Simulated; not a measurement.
# Mg: stress in a strained cell

Aim: deform Mg (equal xy, yz and zx engineering shear strains of -3 %) and compute stress, forces and field gradients with LAPW, PAW and all-electron datasets made for the crystal.

Method: DFT PBE, scalar-relativistic.

## (1) The system as given

The structure is cubic, space group Im-3m (No. 229). The conventional cell has a = 2.953 Å, b = 2.953 Å, c = 2.953 Å, α = 90.00°, β = 90.00°, γ = 90.00°. Mg (site symmetry m-3m) has 8 Mg at 2.56 Å as nearest neighbours.

As a file:

```cif
data_structure
_symmetry_space_group_name_H-M 'Im-3m'
_symmetry_Int_Tables_number 229
_cell_length_a 2.9530
_cell_length_b 2.9530
_cell_length_c 2.9530
_cell_angle_alpha 90.000
_cell_angle_beta 90.000
_cell_angle_gamma 90.000
_cell_volume 25.75
loop_
_atom_site_label
_atom_site_type_symbol
_atom_site_symmetry_multiplicity
_atom_site_Wyckoff_symbol
_atom_site_fract_x
_atom_site_fract_y
_atom_site_fract_z
_atom_site_occupancy
Mg1 Mg 2 a 0.00000 0.00000 0.00000 1
```

The file gives the conventional cell by its symmetry; the runs use the cell typed in the input.

## (2) After the deformation

Space group Im-3m before, R-3m after.

## (3) All-electron LAPW

Contents of input.yaml:

```yaml
crystal:
  lattice:
    - [-1.520795, 1.4765, 1.4765]
    - [1.4765, -1.520795, 1.4765]
    - [1.4765, 1.4765, -1.520795]
  atoms:
    - { symbol: Mg, position: [0.0, 0.0, 0.0] }
kpoints:
  mp_grid: { grid: [16, 16, 16] }
  band_path:
    path:
      - [0.0, 0.0, 0.0]
      - [0.0, 0.0, 0.5]
      - [-0.5, 0.5, 0.5]
      - [-0.7572253634, 0.2427746366, 0.2427746366]
      - [0.2427746366, 0.2427746366, 0.2427746366]
      - [0.0, 0.0, 0.0]
      - [-0.5, 0.0, 0.5]
    npoints: 5
scf:
  occupations: { method: fermi_dirac, width: 0.05 }
hamiltonian:
  xc: pbe
  pseudopotentials: { kind: all_electron, lapw: { basis_error: 0.00025 } }
output:
  forces: true
  stress: true
  eigenvalues: true
```

Command:

```bash
$ dft run input.yaml --threads 1 --pin off --max-ram 3072MiB --backend cpu --events-out ev --progress --plain --runs-dir out
```

The program printed, shortened:

```text
LAPW: plane waves up to 8.214 Å⁻¹, error target 2.5e-4 eV per atom; small_component_spin mean_spin; Mg in spheres of 1.240 Å, 10 of its electrons in bands, Dirac shells []
[...]
Pseudopotentials: kind: all_electron
Pseudopotential: Mg, LAPW, valence charge 10, Koelling and Harmon's equation, gaussian nucleus
Functional definition: PBE
[...]
Crystal: 1 atoms, lattice volume = 12.867 Å³
Basis set: ecut = 257.08923764299476 eV, 135 PW (Γ), exchange–correlation at level 2
Bands: 9, of which v1, the nominal top of the filled ones, is band 5 counted from 1 (4 counted from 0)
Symmetry: 12 space group operations
Space group: R-3m (ITA 166), of the structure as read, at distance tolerance 2.3e-5 Å
k-points: 417 of 4096
[...]
SCF iter   1: F=—  HF=-5450.137318 eV  |F-HF|=—  |Δ(HF+E_count)|=         —  Δρ=1.62e-2  dr2=2.22e-2  ethr=2.22e-4  ⟨swp⟩=3.2  Hψ=29670  notcnv=0
[...]
SCF iter   5: F=-5450.122628 eV  HF=-5450.122628 eV  |F-HF|=4.74e-9  |Δ(HF+E_count)|=   2.49e-7  Δρ=3.55e-6  dr2=9.50e-10  ethr=1.60e-9  ⟨swp⟩=2.0  Hψ=9264  notcnv=0
[...]
NSCF: frozen V_eff on 31 k-points
SCF converged after 5 iterations
Free energy (F): -5450.122628 eV
[...]
E sigma→0 (E₀):  -5450.121569 eV
Entropy (-TS):   -0.002118 eV (-2.118 meV/atom)
Fermi energy:    11.450065 eV
[...]
--- Forces (eV/Å), atoms counted from 1 ---
  atom   1  Mg    -0.00000000     0.00000000     0.00000000
[...]
--- Stress (GPa, compression-positive) ---
       62.837025       4.096436       4.096436
        4.096436      62.837025       4.096436
        4.096436       4.096436      62.837025
  P = ⅓ Tr σ = 62.8370 GPa (628.370 kbar)
--- Band table (eV; the first three rows and the last of 417) ---
  k-point 0: bands = ["-64.1601", "-30.7732", "-30.7732", "-30.7643", "1.6293", "28.5187", "28.8313", "28.8313", "32.0164"]
[...]
```

Run time: 9.4 s. Hardware: 1 thread of INTEL XEON PLATINUM 8581C at 2.30GHz (Emerald Rapids), shared host; peak memory 0.42 GiB.

In short: pressure 62.84 GPa; no gap.

## (4) Frozen-core PAW

Contents of input.yaml:

```yaml
crystal:
  lattice:
    - [-1.520795, 1.4765, 1.4765]
    - [1.4765, -1.520795, 1.4765]
    - [1.4765, 1.4765, -1.520795]
  atoms:
    - { symbol: Mg, position: [0.0, 0.0, 0.0] }
kpoints:
  mp_grid: { grid: [16, 16, 16] }
scf:
  occupations: { method: fermi_dirac, width: 0.05 }
hamiltonian:
  xc: pbe
  pseudopotentials: { kind: paw }
output:
  forces: true
  stress: true
  eigenvalues: true
  efg: { contact_densities: true }
```

Command:

```bash
$ dft run input.yaml --threads 1 --pin off --max-ram 3072MiB --backend cpu --events-out ev --progress --plain --runs-dir out
```

The program printed, shortened:

```text
[...]
Pseudopotentials: kind: paw
Pseudopotential: Mg, paw, valence charge 10, recommended cutoff 420 eV (normal)
Functional definition: PBE
[...]
Crystal: 1 atoms, lattice volume = 12.867 Å³
Basis set: ecut = 420 eV, 243 PW (Γ), exchange–correlation on 36×36×36 points (8 copies of the dense FFT grid, shifted against one another)
Bands: 9, of which v1, the nominal top of the filled ones, is band 5 counted from 1 (4 counted from 0)
Symmetry: 12 space group operations
Space group: R-3m (ITA 166), of the structure as read, at distance tolerance 2.3e-5 Å
k-points: 417 of 4096
[...]
SCF iter   1: F=—  HF=-1922.534830 eV  |F-HF|=—  |Δ(HF+E_count)|=         —  Δρ=1.48e-3  dr2=2.51e-4  ethr=1.77e-3  ⟨swp⟩=5.2  Hψ=25954  notcnv=0
[...]
SCF iter   6: F=-1922.534805 eV  HF=-1922.534805 eV  |F-HF|=9.21e-10  |Δ(HF+E_count)|=   6.58e-9  Δρ=3.05e-6  dr2=3.67e-10  ethr=4.50e-11  ⟨swp⟩=1.9  Hψ=11370  notcnv=0
[...]
SCF converged after 6 iterations
Free energy (F): -1922.534805 eV
[...]
E sigma→0 (E₀):  -1922.533743 eV
Entropy (-TS):   -0.002124 eV (-2.124 meV/atom)
Fermi energy:    11.921273 eV
[...]
--- Forces (eV/Å), atoms counted from 1 ---
  atom   1  Mg    -0.00000000     0.00000000     0.00000000
[...]
--- Stress (GPa, compression-positive) ---
       62.902523       4.099111       4.099111
        4.099111      62.902523       4.099111
        4.099111       4.099111      62.902523
  P = ⅓ Tr σ = 62.9025 GPa (629.025 kbar)
--- PAW observables at the nuclei: V_zz in 10²¹ V/m², potentials from the cell's mean, atoms counted from 1 ---
  atom   1  Mg V_zz =    +0.063107   η = 0.0000   by run symmetry: allowed
            electrostatic potential = -1105.826621 V   contact ρ = 7802.678129 e/Å³
--- Band table (eV; the first three rows and the last of 417) ---
  k-point 0: bands = ["-63.6586", "-30.2637", "-30.2637", "-30.2555", "2.0999", "28.9892", "29.3030", "29.3030", "32.4888"]
[...]
```

Wall time 1.8 s (1 thread of INTEL XEON PLATINUM 8581C at 2.30GHz (Emerald Rapids), shared host); peak memory 0.38 GiB.

Result: pressure 62.90 GPa; no gap; Vzz Mg 0.06 (η = 0.00) (10²¹ V/m²).

## (5) Datasets made for this crystal

Edit input.yaml of step 4 so:

```diff
@@ -13,3 +13,3 @@
   xc: pbe
-  pseudopotentials: { kind: paw }
+  pseudopotentials: { kind: all_electron, datasets: crystal }
 output:
```

Command:

```bash
$ dft run input.yaml --threads 1 --pin off --max-ram 3072MiB --backend cpu --events-out ev --progress --plain --runs-dir out
```

The program printed, shortened:

```text
[...]
Pseudopotentials: kind: all_electron
Pseudopotential: Mg, paw, valence charge 10, recommended cutoff 160 eV (normal), Koelling and Harmon's equation, gaussian nucleus
Functional definition: PBE
[...]
Crystal: 1 atoms, lattice volume = 12.867 Å³
Basis set: ecut = 160 eV, 55 PW (Γ), exchange–correlation on 24×24×24 points (8 copies of the dense FFT grid, shifted against one another)
Bands: 5, of which v1, the nominal top of the filled ones, is band 1 counted from 1 (0 counted from 0)
Symmetry: 12 space group operations
Space group: R-3m (ITA 166), of the structure as read, at distance tolerance 2.3e-5 Å
k-points: 417 of 4096
[...]
SCF iter   1: F=—  HF=-5450.139895 eV  |F-HF|=—  |Δ(HF+E_count)|=         —  Δρ=2.10e-2  dr2=5.51e-2  ethr=2.69e-3  ⟨swp⟩=3.1  Hψ=13237  notcnv=0
[...]
Fermi energy:    11.450094 eV
[...]
  The terms above E_closure are by the made datasets' own strengths, without shells solved beside the bands.
--- Forces (eV/Å), atoms counted from 1 ---
  atom   1  Mg     0.00000000    -0.00000000     0.00000000
[...]
--- Stress (GPa, compression-positive) ---
       62.837914       4.096342       4.096342
        4.096342      62.837914       4.096342
        4.096342       4.096342      62.837914
  P = ⅓ Tr σ = 62.8379 GPa (628.379 kbar)
  It holds what live shells' own plane waves past their cutoff add
--- PAW observables at the nuclei: V_zz in 10²¹ V/m², potentials from the cell's mean, atoms counted from 1 ---
  atom   1  Mg V_zz =    +0.045151   η = 0.0000   by run symmetry: allowed
            electrostatic potential = -1105.640111 V   contact ρ = 7806.974660 e/Å³
--- Band table (eV; the first three rows and the last of 417) ---
  k-point 0: bands = ["1.6294", "28.5191", "28.8318"]
[...]
```

Run time: 2.8 s. Hardware: 1 thread of INTEL XEON PLATINUM 8581C at 2.30GHz (Emerald Rapids), shared host; peak memory 0.35 GiB.

This run gives: pressure 62.84 GPa; no gap; Vzz Mg 0.05 (η = 0.00) (10²¹ V/m²).

## (6) Stress and forces compared

Stress (GPa, compression positive):

| method | xx | yy | zz | yz | xz | xy |
| --- | --- | --- | --- | --- | --- | --- |
| LAPW | 62.84 | 62.84 | 62.84 | 4.10 | 4.10 | 4.10 |
| PAW | 62.90 | 62.90 | 62.90 | 4.10 | 4.10 | 4.10 |
| crystal datasets | 62.84 | 62.84 | 62.84 | 4.10 | 4.10 | 4.10 |

| method | pressure (GPa) | Vzz Mg (10²¹ V/m²) | SCF cycles, all passes |
| --- | --- | --- | --- |
| LAPW | 62.84 | – | 5 |
| PAW | 62.90 | 0.06 | 6 |
| crystal datasets | 62.84 | 0.05 | 5 |

## (7) What came out

| quantity | value |
| --- | --- |
| pressure | LAPW 62.84, PAW 62.90, crystal datasets 62.84 GPa |
| largest shear or deviatoric stress (LAPW) | 4.10 GPa |

**Reading.** The largest part of the stress beyond the pressure is 4.10 GPa in size. No run of the undeformed cell stands beside it, so the pressure holds what the given cell had before the change. PAW: stress within 0.07 GPa of LAPW. Crystal datasets: stress within 0.01 GPa of LAPW.
